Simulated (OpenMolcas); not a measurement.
# Tc⁴⁺ among point charges: CASSCF and CASPT2 levels and susceptibility, part 2 of 2

How does a field of 6 point charges split the states of Tc⁴⁺, and what χT follows?

OpenMolcas 26.06; ANO-RCC-VDZP, DKH2, active space 3 electrons in 5 orbitals (4d), orbitals: per spin and parity. Surroundings: 6 point charges of -1.7 e arranged as an octahedron (Oh), 2.53 Å from the ion. Earlier steps stand in the parts before.

**6. CASPT2: IPEA 0.25, imaginary shift 0.1 (closed shells correlated: 4s 4p)**

File a.inp:

```
>>> COPY JOB001 $Project.JobIph
&CASPT2
Multistate=10 1 2 3 4 5 6 7 8 9 10
NoMult
Frozen=8 6
IPEA=0.25
Imaginary=0.1
MaxIter=60
WThr=0.0 0.3 0.05
PrWF=0.5
NoMix
>>> COPY JOB002 $Project.JobIph
&CASPT2
Multistate=40 1 2 3 4 5 6 7 8 9 10 11 12 13 14 15 16 17 18 19 20 21 22
23 24 25 26 27 28 29 30 31 32 33 34 35 36 37 38 39 40
NoMult
Frozen=8 6
IPEA=0.25
Imaginary=0.1
MaxIter=60
WThr=0.0 0.3 0.05
PrWF=0.5
NoMix
```

Standard output:

```text
Orbital specifications:
      -----------------------

      Symmetry species                           1   2
                                                ag  au
      Frozen orbitals                            8   6
      Inactive orbitals                          1   3
      Active orbitals                            5   0
      Secondary orbitals                         7  13
      Deleted orbitals                           0   0
      Number of basis functions                 21  22
Type of calculation                        SS-CASPT2
      Fock operator                              state-specific
      IPEA shift                                 0.25
      Real shift                                 0.00
      Imaginary shift                            0.10
      The input orbitals will be transformed to quasi-canonical
Reference energy:       -4287.7066537062
      E2 (Non-variational):      -0.1863801886
      Shift correction:          -0.0000902172
      E2 (Variational):          -0.1864704058
      Total energy:           -4287.8931241120
      Residual norm:              0.0000009331
      Reference weight:           0.96166
      Contributions to the CASPT2 correlation energy
      Active & Virtual Only:         -0.0125825782
      One Inactive Excited:          -0.0857198443
      Two Inactive Excited:          -0.0880777661
Reference energy:       -4287.6952596651
      E2 (Non-variational):      -0.1884759661
      Shift correction:          -0.0000946407
      E2 (Variational):          -0.1885706069
      Total energy:           -4287.8838302719
      Residual norm:              0.0000000298
      Reference weight:           0.96065
      Contributions to the CASPT2 correlation energy
      Active & Virtual Only:         -0.0131296371
      One Inactive Excited:          -0.0868064369
      Two Inactive Excited:          -0.0885398920
::    CASPT2 Root  1     Total energy:  -4287.89312411
::    CASPT2 Root  2     Total energy:  -4287.88383027
::    CASPT2 Root  3     Total energy:  -4287.88402582
::    CASPT2 Root  4     Total energy:  -4287.88222460
::    CASPT2 Root  5     Total energy:  -4287.87457625
::    CASPT2 Root  6     Total energy:  -4287.87361050
::    CASPT2 Root  7     Total energy:  -4287.87334584
::    CASPT2 Root  8     Total energy:  -4287.82854599
::    CASPT2 Root  9     Total energy:  -4287.82855110
::    CASPT2 Root 10     Total energy:  -4287.82876982
Orbital specifications:
      -----------------------

      Symmetry species                           1   2
                                                ag  au
      Frozen orbitals                            8   6
      Inactive orbitals                          1   3
      Active orbitals                            5   0
      Secondary orbitals                         7  13
      Deleted orbitals                           0   0
      Number of basis functions                 21  22
Type of calculation                        SS-CASPT2
      Fock operator                              state-specific
      IPEA shift                                 0.25
      Real shift                                 0.00
      Imaginary shift                            0.10
      The input orbitals will be transformed to quasi-canonical
Reference energy:       -4287.6330479121
      E2 (Non-variational):      -0.1939635868
      Shift correction:          -0.0001069917
      E2 (Variational):          -0.1940705785
      Total energy:           -4287.8271184906
      Residual norm:              0.0000007171
      Reference weight:           0.95882
      Contributions to the CASPT2 correlation energy
      Active & Virtual Only:         -0.0150261233
      One Inactive Excited:          -0.0893341128
      Two Inactive Excited:          -0.0896033507
Reference energy:       -4287.6330479121
      E2 (Non-variational):      -0.1941261005
      Shift correction:          -0.0001072996
      E2 (Variational):          -0.1942334001
      Total energy:           -4287.8272813123
      Residual norm:              0.0000007170
      Reference weight:           0.95875
      Contributions to the CASPT2 correlation energy
      Active & Virtual Only:         -0.0150254981
      One Inactive Excited:          -0.0894963393
      Two Inactive Excited:          -0.0896042631
::    CASPT2 Root  1     Total energy:  -4287.82711849
::    CASPT2 Root  2     Total energy:  -4287.82728131
::    CASPT2 Root  3     Total energy:  -4287.82574082
::    CASPT2 Root  4     Total energy:  -4287.82565208
::    CASPT2 Root  5     Total energy:  -4287.82563203
::    CASPT2 Root  6     Total energy:  -4287.82401349
::    CASPT2 Root  7     Total energy:  -4287.82027652
::    CASPT2 Root  8     Total energy:  -4287.82029230
::    CASPT2 Root  9     Total energy:  -4287.82036132
::    CASPT2 Root 10     Total energy:  -4287.80707199
::    CASPT2 Root 11     Total energy:  -4287.80700133
::    CASPT2 Root 12     Total energy:  -4287.80715465
::    CASPT2 Root 13     Total energy:  -4287.80477501
::    CASPT2 Root 14     Total energy:  -4287.80477495
::    CASPT2 Root 15     Total energy:  -4287.80474775
::    CASPT2 Root 16     Total energy:  -4287.80047916
::    CASPT2 Root 17     Total energy:  -4287.80045260
::    CASPT2 Root 18     Total energy:  -4287.79770619
::    CASPT2 Root 19     Total energy:  -4287.79783822
::    CASPT2 Root 20     Total energy:  -4287.79766249
::    CASPT2 Root 21     Total energy:  -4287.79301767
::    CASPT2 Root 22     Total energy:  -4287.79307614
::    CASPT2 Root 23     Total energy:  -4287.79300711
::    CASPT2 Root 24     Total energy:  -4287.79307396
::    CASPT2 Root 25     Total energy:  -4287.79373801
::    CASPT2 Root 26     Total energy:  -4287.79342919
::    CASPT2 Root 27     Total energy:  -4287.78329511
::    CASPT2 Root 28     Total energy:  -4287.78326690
::    CASPT2 Root 29     Total energy:  -4287.75177467
::    CASPT2 Root 30     Total energy:  -4287.74990800
```

This run: 2.5 s of run time, 1 thread of Arm Neoverse V2, shared host.

SS-CASPT2: lowest energy less the reference's lowest, -0.1865 hartree; reference weights 0.953 to 0.962.

Spin-free states, with their symmetry labels:

```tsv
state	degeneracy	E (cm-1)	free-ion L (%)
4A2	1	0	F (100)
4T2	3	2143	F (100)
4T1	3	4231	F (99)
4T1	3	14157	P (99)
2E	2	14469	G (84)
2T1	3	14803	G (84)
2A1	1	15168	G (100)
2T2	3	15981	G (96)
2T1	3	18885	H (55)
2T2	3	19392	H (82)
2E	2	20336	H (66)
2T1	3	20935	H (53)
2T2	3	21884	D (79)
2T1	3	21967	H (80)
2E	2	24108	D (62)
2A2	1	31023	F (100)
2T2	3	31450	F (99)
2T1	3	32123	F (99)
2E	2	48320	D (100)
2T2	3	49181	D (99)
```

With spin-orbit coupling:

| E (cm-1) | Degeneracy | Label | 2S+1 | g |
| --- | --- | --- | --- | --- |
| 0 | 4 | Γ8 | 4 |  |
| 2220 | 4 | Γ8 | 4 |  |
| 2390 | 2 | Γ7 | 4 | 1.25 1.25 1.25 |
| 3160 | 4 | Γ8 | 4 |  |
| 3210 | 2 | Γ6 | 4 | 2.89 2.89 2.89 |
| 4490 | 2 | Γ7 | 4 | 0.73 0.73 0.73 |
| 5210 | 4 | Γ8 | 4 |  |
| 5980 | 4 | Γ8 | 4 |  |
| 6410 | 2 | Γ6 | 4 | 4.85 4.85 4.85 |
| 13920 | 2 | Γ6 | 4 | 2.48 2.48 2.48 |
| 13970 | 4 | Γ8 | 4 |  |
| 14770 | 4 | Γ8 | 2 |  |
| 15150 | 2 | Γ6 | 2 | 1.44 1.44 1.44 |
| 15550 | 4 | Γ8 | 4 |  |
| 15550 | 2 | Γ7 | 4 | 2.61 2.61 2.61 |
| 15910 | 4 | Γ8 | 2 |  |
| 16270 | 2 | Γ7 | 2 | 2.51 2.51 2.51 |
| 16900 | 2 | Γ6 | 2 | 3.46 3.46 3.46 |
| 16920 | 4 | Γ8 | 2 |  |
| 19320 | 2 | Γ6 | 2 | 1.97 1.97 1.97 |
| 20040 | 4 | Γ8 | 2 |  |
| 20660 | 4 | Γ8 | 2 |  |
| 20990 | 2 | Γ7 | 2 | 3.70 3.70 3.70 |
| 21400 | 4 | Γ8 | 2 |  |

Powder χT (cm³ K/mol): 0.36 at 2 K, 0.36 at 5 K, 0.36 at 10 K, 0.37 at 20 K, 0.38 at 50 K, 0.41 at 100 K, 0.44 at 150 K, 0.47 at 200 K, 0.50 at 250 K, 0.53 at 300 K.

**7. The methods side by side**

A. CASSCF
B. SS-CASPT2, IPEA 0.25, imaginary shift 0.1 (closed shells correlated: 4s 4p)

```tsv
method	ground state	first state of that spin (cm-1)	first gap with spin-orbit (cm-1)	χT at 300 K
A	4A2	4T2 2501	2413.7	0.60
B	4A2	4T2 2143	2219.2	0.53
```

**8. Results**

The summary covers parts 1 to 2.

```
                                            quantity                                                                        value
                                              method  SS-CASPT2, IPEA 0.25, imaginary shift 0.1 (closed shells correlated: 4s 4p)
                              spin-free ground state                                              4A2, 1-fold in its orbital part
first state of the same spin within the active space                                                             4T2 at 2140 cm⁻¹
                                        lowest level                                                                    4-fold Γ8
                                          next level                                                                  2219.2 cm⁻¹
                                         χT at 300 K                                                               0.53 cm³ K/mol
                           effective moment at 300 K                                                                      2.06 μB
```

Cost by method:

```tsv
method	time of its own steps	time with the reference
A. CASSCF	8.4 s	8.4 s
B. SS-CASPT2, IPEA 0.25, imaginary shift 0.1, +4s 4p	2.5 s	11 s
```

Times are of one thread on a shared host.

The spin-free ground state (4A2) comes to 100 % from free-ion F terms and keeps the highest spin of the shell. χT at 300 K is 0.53, against 1.88 cm³ K/mol for the spin alone, so spin-orbit coupling lowers it. CASPT2 does not keep the components of a term degenerate, and the means are used. The field of point charges can differ much from that of real complexes. Point charges carry no covalency, so the field is a model and not that of real ligands.
